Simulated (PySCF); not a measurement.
**From one method to the next for Cl2OTi**

What do other methods print for Cl2OTi?

Program: PySCF 2.14.0. Level of theory: method and basis as typed in the scripts. These are calculated values, not measurements.

6 further runs of the same task are left out: 6 that didn't finish.

### Step 1. Where the work starts

Cl2OTi: 4 atoms, charge 0, spin multiplicity 1.

Bond lengths: Ti1–O2 1.595 Å, Ti1–Cl3 2.229 Å, Ti1–Cl4 2.229 Å. Angles: O2–Ti1–Cl3 115.0°, O2–Ti1–Cl4 115.0°, Cl3–Ti1–Cl4 130.0°.

As a file:

```xyz
4

Ti   -0.2466    0.0000   -0.1735
O    -1.5515    0.0000   -1.0914
Cl   -0.6386    0.0000    2.0207
Cl    1.6859    0.0000   -1.2840
```

### Step 2. The run that the others are compared with

input.py reads:

```python
from pyscf import gto, dft, tdscf

mol = gto.M(
    atom='Ti -0.2466 0 -0.1735; O -1.5515 0 -1.0914; Cl -0.6386 0 2.0207; Cl 1.6859 0 -1.284',
    basis='minao',
    charge=0,
    spin=0,
    symmetry=True,
    verbose=4,
)
mf = dft.RKS(mol, xc='pw91')
mf.level_shift = 0.3
mf.kernel()
td = tdscf.TDA(mf)
td.nstates = 4
td.kernel()
td.analyze()
mf.dip_moment()
print('orbital energies (hartree):', mf.mo_energy[..., max(0, mol.nelec[1]-3):mol.nelec[0]+3].round(4))
```

On the command line:

```bash
$ OMP_NUM_THREADS=1 python input.py
```

The log of the run:

```text
PySCF version 2.14.0

[INPUT] verbose = 4
[INPUT] num. atoms = 4
[INPUT] num. electrons = 64
[INPUT] charge = 0
[INPUT] spin (= nelec alpha-beta = 2S) = 0
[INPUT] symmetry True subgroup None
[INPUT] Mole.unit = angstrom
[INPUT] Symbol           X                Y                Z      unit          X                Y                Z       unit  Magmom
[INPUT]  1 Ti    -0.246600000000   0.000000000000  -0.173500000000 AA   -0.466006462318   0.000000000000  -0.327867482612 Bohr   0.0
[INPUT]  2 O     -1.551500000000   0.000000000000  -1.091400000000 AA   -2.931910082263   0.000000000000  -2.062447092350 Bohr   0.0
[INPUT]  3 Cl    -0.638600000000   0.000000000000   2.020700000000 AA   -1.206779103147   0.000000000000   3.818569579909 Bohr   0.0
[INPUT]  4 Cl     1.685900000000   0.000000000000  -1.284000000000 AA    3.185889273404   0.000000000000  -2.426408343942 Bohr   0.0

nuclear repulsion = 318.197654418653
point group symmetry = Cs
symmetry origin: [-0.00097734  0.         -0.00071751]
symmetry axis x: [0.81793643 0.         0.57530861]
symmetry axis y: [-0.57530861  0.          0.81793643]
symmetry axis z: [0. 1. 0.]
num. orbitals of irrep A' = 29
num. orbitals of irrep A" = 9
number of shells = 9
number of NR pGTOs = 217
number of NR cGTOs = 38
basis = minao
ecp = {}

******** <class 'pyscf.dft.rks_symm.SymAdaptedRKS'> ********
method = SymAdaptedRKS
initial guess = minao
damping factor = 0
level_shift factor = 0.3
DIIS = <class 'pyscf.scf.diis.CDIIS'>
diis_start_cycle = 1
diis_space = 8
diis_damp = 0
SCF conv_tol = 1e-09
SCF conv_tol_grad = None
SCF max_cycles = 50
direct_scf = True
direct_scf_tol = 1e-13
XC library pyscf.dft.libxc version 7.0.0
    S. Lehtola, C. Steigemann, M. J.T. Oliveira, and M. A.L. Marques.,  SoftwareX 7, 1–5 (2018)
XC functionals = pw91
    J. P. Perdew. In P. Ziesche and H. Eschrig, editors, Proceedings of the 75. WE-Heraeus-Seminar and 21st Annual International Symposium on Electronic Structure of Solids, 11. Berlin, 1991. Akademie Verlag.
    J. P. Perdew, J. A. Chevary, S. H. Vosko, K. A. Jackson, M. R. Pederson, D. J. Singh, and C. Fiolhais.,  Phys. Rev. B 46, 6671 (1992)
    J. P. Perdew, J. A. Chevary, S. H. Vosko, K. A. Jackson, M. R. Pederson, D. J. Singh, and C. Fiolhais.,  Phys. Rev. B 48, 4978 (1993)
    J. P. Perdew. In P. Ziesche and H. Eschrig, editors, Proceedings of the 75. WE-Heraeus-Seminar and 21st Annual International Symposium on Electronic Structure of Solids, 11. Berlin, 1991. Akademie Verlag.
    J. P. Perdew, J. A. Chevary, S. H. Vosko, K. A. Jackson, M. R. Pederson, D. J. Singh, and C. Fiolhais.,  Phys. Rev. B 46, 6671 (1992)
    J. P. Perdew, J. A. Chevary, S. H. Vosko, K. A. Jackson, M. R. Pederson, D. J. Singh, and C. Fiolhais.,  Phys. Rev. B 48, 4978 (1993)
radial grids:
    Treutler-Ahlrichs [JCP 102, 346 (1995); DOI:10.1063/1.469408] (M4) radial grids

becke partition: Becke, JCP 88, 2547 (1988); DOI:10.1063/1.454033
pruning grids: <function nwchem_prune>
grids dens level: 3
symmetrized grids: True
atomic radii adjust function: <function treutler_atomic_radii_adjust>
small_rho_cutoff = 0
Freeze 0 electrons in irreps []
    64 free electrons in irreps A' A"
Set gradient conv threshold to 3.16228e-05
Initial guess from minao.
tot grids = 72752
init E= -1845.40878992367
HOMO (A') = -0.306012182149922  LUMO (A') = -0.0420645582166138  gap/eV = 7.18238
cycle= 1 E= -1844.63099610907  delta_E= 0.778  |g|= 1.07  |ddm|=  2.9
HOMO (A') = -0.248771720128972  LUMO (A") = -0.223263737421165  gap/eV = 0.69411
cycle= 2 E= -1836.47162525373  delta_E= 8.16  |g|= 4.99  |ddm|= 5.16
HOMO (A') = -0.266693104961508  LUMO (A') = 0.00837796840408217  gap/eV = 7.48507
cycle= 3 E= -1839.29723281612  delta_E= -2.83  |g|= 4.69  |ddm|= 1.05
HOMO (A') = -0.275608216038095  LUMO (A') = 0.0305511492684983  gap/eV = 8.33102
cycle= 4 E= -1839.47985298244  delta_E= -0.183  |g|= 4.63  |ddm|= 0.193
HOMO (A') = -0.27470065116095  LUMO (A') = 0.0374528674059393  gap/eV = 8.49413
cycle= 5 E= -1840.46327594875  delta_E= -0.983  |g|= 4.39  |ddm|= 0.365
HOMO (A') = -0.278404342827391  LUMO (A') = 0.0282553867339709  gap/eV = 8.34464
cycle= 6 E= -1840.68304176156  delta_E= -0.22  |g|= 4.34  |ddm|= 0.167
HOMO (A') = -0.276545123870697  LUMO (A") = 0.0359690919767989  gap/eV = 8.50394
cycle= 7 E= -1840.59903149551  delta_E= 0.084  |g|= 4.36  |ddm|= 0.0988
HOMO (A') = -0.277221391533364  LUMO (A') = 0.0414419372717776  gap/eV = 8.67127
cycle= 8 E= -1840.96168944523  delta_E= -0.363  |g|= 4.24  |ddm|= 0.203
HOMO (A') = -0.267419498127746  LUMO (A') = 0.0431297052321887  gap/eV = 8.45047
cycle= 9 E= -1843.48885063695  delta_E= -2.53  |g|= 2.87  |ddm|= 1.13
HOMO (A') = -0.250901123014487  LUMO (A') = 0.130026156985608  gap/eV = 10.36556
cycle= 10 E= -1845.21070728028  delta_E= -1.72  |g|= 0.173  |ddm|= 1.83
HOMO (A') = -0.287435870112393  LUMO (A') = 0.122772591352502  gap/eV = 11.16234
cycle= 11 E= -1845.22406897193  delta_E= -0.0134  |g|= 0.198  |ddm|= 0.42
HOMO (A') = -0.28112590904025  LUMO (A') = 0.103721699338603  gap/eV = 10.47224
cycle= 12 E= -1845.23856152155  delta_E= -0.0145  |g|= 0.0425  |ddm|= 0.263
HOMO (A') = -0.283201952889773  LUMO (A') = 0.107042021254348  gap/eV = 10.61908
cycle= 13 E= -1845.24103707407  delta_E= -0.00248  |g|= 0.0294  |ddm|= 0.126
HOMO (A') = -0.281215512417929  LUMO (A') = 0.106153558184859  gap/eV = 10.54085
cycle= 14 E= -1845.24205202961  delta_E= -0.00101  |g|= 0.0301  |ddm|= 0.0842
HOMO (A') = -0.280921870545442  LUMO (A') = 0.105847794683839  gap/eV = 10.52454
cycle= 15 E= -1845.24260152849  delta_E= -0.000549  |g|= 0.0263  |ddm|= 0.0577
HOMO (A') = -0.280886843893259  LUMO (A') = 0.105732321193424  gap/eV = 10.52044
cycle= 16 E= -1845.2429768148  delta_E= -0.000375  |g|= 0.0146  |ddm|= 0.0419
HOMO (A') = -0.280770779171097  LUMO (A') = 0.105938243540256  gap/eV = 10.52289
cycle= 17 E= -1845.2431508948  delta_E= -0.000174  |g|= 0.00721  |ddm|= 0.0304
HOMO (A') = -0.280639114330686  LUMO (A') = 0.105661092849615  gap/eV = 10.51176
cycle= 18 E= -1845.24323089046  delta_E= -8e-05  |g|= 0.00486  |ddm|= 0.0218
HOMO (A') = -0.280618668107944  LUMO (A') = 0.1056596860609  gap/eV = 10.51117
cycle= 19 E= -1845.24327323579  delta_E= -4.23e-05  |g|= 0.00395  |ddm|= 0.0159
HOMO (A') = -0.280583293329357  LUMO (A') = 0.105686488892326  gap/eV = 10.51094
cycle= 20 E= -1845.24329691134  delta_E= -2.37e-05  |g|= 0.00316  |ddm|= 0.0118
HOMO (A') = -0.280540153993332  LUMO (A') = 0.105646817294034  gap/eV = 10.50868
cycle= 21 E= -1845.24331011965  delta_E= -1.32e-05  |g|= 0.00268  |ddm|= 0.00876
HOMO (A') = -0.280538193891258  LUMO (A') = 0.105649087478552  gap/eV = 10.50869
cycle= 22 E= -1845.24331783039  delta_E= -7.71e-06  |g|= 0.00218  |ddm|= 0.0066
HOMO (A') = -0.280539353553765  LUMO (A') = 0.105673141992875  gap/eV = 10.50938
cycle= 23 E= -1845.24332225833  delta_E= -4.43e-06  |g|= 0.00178  |ddm|= 0.00497
HOMO (A') = -0.280534106046157  LUMO (A') = 0.10564306907062  gap/eV = 10.50842
cycle= 24 E= -1845.24332483818  delta_E= -2.58e-06  |g|= 0.00143  |ddm|= 0.00375
HOMO (A') = -0.280531236716025  LUMO (A') = 0.105636919854002  gap/eV = 10.50817
cycle= 25 E= -1845.24332634659  delta_E= -1.51e-06  |g|= 0.00113  |ddm|= 0.00283
HOMO (A') = -0.280532002122273  LUMO (A') = 0.105642810850252  gap/eV = 10.50835
cycle= 26 E= -1845.2433272299  delta_E= -8.83e-07  |g|= 0.000873  |ddm|= 0.00214
HOMO (A') = -0.280531415489502  LUMO (A') = 0.105642341859254  gap/eV = 10.50832
cycle= 27 E= -1845.24332773897  delta_E= -5.09e-07  |g|= 0.000679  |ddm|= 0.00162
HOMO (A') = -0.280530954790653  LUMO (A') = 0.105640476956054  gap/eV = 10.50826
cycle= 28 E= -1845.24332803313  delta_E= -2.94e-07  |g|= 0.000529  |ddm|= 0.00123
HOMO (A') = -0.28053093808616  LUMO (A') = 0.105640274445893  gap/eV = 10.50825
cycle= 29 E= -1845.24332820433  delta_E= -1.71e-07  |g|= 0.000409  |ddm|= 0.000932
HOMO (A') = -0.280530883809926  LUMO (A') = 0.105639847134648  gap/eV = 10.50824
cycle= 30 E= -1845.24332830364  delta_E= -9.93e-08  |g|= 0.000316  |ddm|= 0.000707
HOMO (A') = -0.280530842783547  LUMO (A') = 0.105639474508757  gap/eV = 10.50823
cycle= 31 E= -1845.24332836125  delta_E= -5.76e-08  |g|= 0.000243  |ddm|= 0.000536
HOMO (A') = -0.280530860388108  LUMO (A') = 0.105639577523886  gap/eV = 10.50823
cycle= 32 E= -1845.24332839465  delta_E= -3.34e-08  |g|= 0.000186  |ddm|= 0.000407
HOMO (A') = -0.280530841058791  LUMO (A') = 0.105639355344933  gap/eV = 10.50823
cycle= 33 E= -1845.24332841392  delta_E= -1.93e-08  |g|= 0.000143  |ddm|= 0.000308
HOMO (A') = -0.280530826032041  LUMO (A') = 0.105639306576968  gap/eV = 10.50822
cycle= 34 E= -1845.24332842511  delta_E= -1.12e-08  |g|= 0.00011  |ddm|= 0.000234
HOMO (A') = -0.280530844533918  LUMO (A') = 0.105639357451345  gap/eV = 10.50823
cycle= 35 E= -1845.24332843157  delta_E= -6.46e-09  |g|= 8.38e-05  |ddm|= 0.000178
HOMO (A') = -0.28053080933294  LUMO (A') = 0.105639256687291  gap/eV = 10.50822
cycle= 36 E= -1845.24332843532  delta_E= -3.74e-09  |g|= 6.39e-05  |ddm|= 0.000135
HOMO (A') = -0.280530813236135  LUMO (A') = 0.105639247853182  gap/eV = 10.50822
cycle= 37 E= -1845.24332843748  delta_E= -2.17e-09  |g|= 4.87e-05  |ddm|= 0.000102
HOMO (A') = -0.280530815307803  LUMO (A') = 0.105639251877727  gap/eV = 10.50822
cycle= 38 E= -1845.24332843873  delta_E= -1.25e-09  |g|= 3.71e-05  |ddm|= 7.76e-05
HOMO (A') = -0.28053081268151  LUMO (A') = 0.105639237397842  gap/eV = 10.50822
cycle= 39 E= -1845.24332843945  delta_E= -7.19e-10  |g|= 2.83e-05  |ddm|= 5.89e-05
HOMO (A') = -0.280532745449183  LUMO (A') = -0.19435451892295  gap/eV = 2.34503
Extra cycle  E= -1845.24332843063  delta_E= 8.82e-09  |g|= 0.000193  |ddm|= 0.000287
converged SCF energy = -1845.24332843063

******** <class 'pyscf.tdscf.rks.TDA'> for <class 'pyscf.dft.rks_symm.SymAdaptedRKS'> ********
nstates = 4 singlet
deg_eia_thresh = 1.000e-03
wfnsym = None
conv_tol = 1e-05
eigh lindep = 1e-12
eigh level_shift = 0
eigh max_cycle = 100

Excitation energies (eV)
[2.39117588 2.68086766 2.81124752 2.91410666]

** Singlet excitation energies and oscillator strengths **
Excited State   1:   A'      2.39118 eV    518.51 nm  f=0.0013
      32 -> 33       -0.70240
Excited State   2:   A'      2.68087 eV    462.48 nm  f=0.0010
      31 -> 33       -0.69963
Excited State   3:   A"      2.81125 eV    441.03 nm  f=0.0002
      30 -> 33       -0.12983
      32 -> 34       -0.69484
Excited State   4:   A"      2.91411 eV    425.46 nm  f=0.0090
      30 -> 33       -0.69491
      32 -> 34        0.12949

** Transition electric dipole moments (AU) **
state          X           Y           Z        Dip. S.      Osc.
  1         0.0870      0.0000     -0.1236      0.0229      0.0013
  2         0.1001      0.0000      0.0705      0.0150      0.0010
  3        -0.0000      0.0503      0.0000      0.0025      0.0002
  4        -0.0000      0.3555      0.0000      0.1264      0.0090

** Transition velocity dipole moments (imaginary part, AU) **
state          X           Y           Z        Dip. S.      Osc.
  1        -0.0081      0.0000      0.0115      0.0002      0.0015
  2         0.0039     -0.0000      0.0027      0.0000      0.0002
  3         0.0000      0.0099     -0.0000      0.0001      0.0006
  4         0.0000      0.0848     -0.0000      0.0072      0.0447

** Transition magnetic dipole moments (imaginary part, AU) **
state          X           Y           Z
  1         0.0000     -0.5983     -0.0000
  2         0.0000      0.0003     -0.0000
  3         0.3541      0.0000     -0.5032
  4         0.1103      0.0000     -0.1554
Dipole moment(X, Y, Z, Debye): -0.05096, -0.00000, -0.03621
orbital energies (hartree): [-0.2992 -0.2895 -0.2805 -0.1944 -0.1801 -0.1231]
```

Run time: 28 s. Hardware: 1 thread of Arm Neoverse N1, shared host; peak memory 0.29 GiB.

Base result: E(SCF) = -1845.243328 Eh, μ = 0.06 D, excitations 2.39, 2.68, 2.81, 2.91 eV.

The absorption lines that the run found.

```tsv
excitation energy (eV)	relative intensity
2.39	14
2.68	11
2.81	2
2.91	100
```

[end of part 1 of 3]
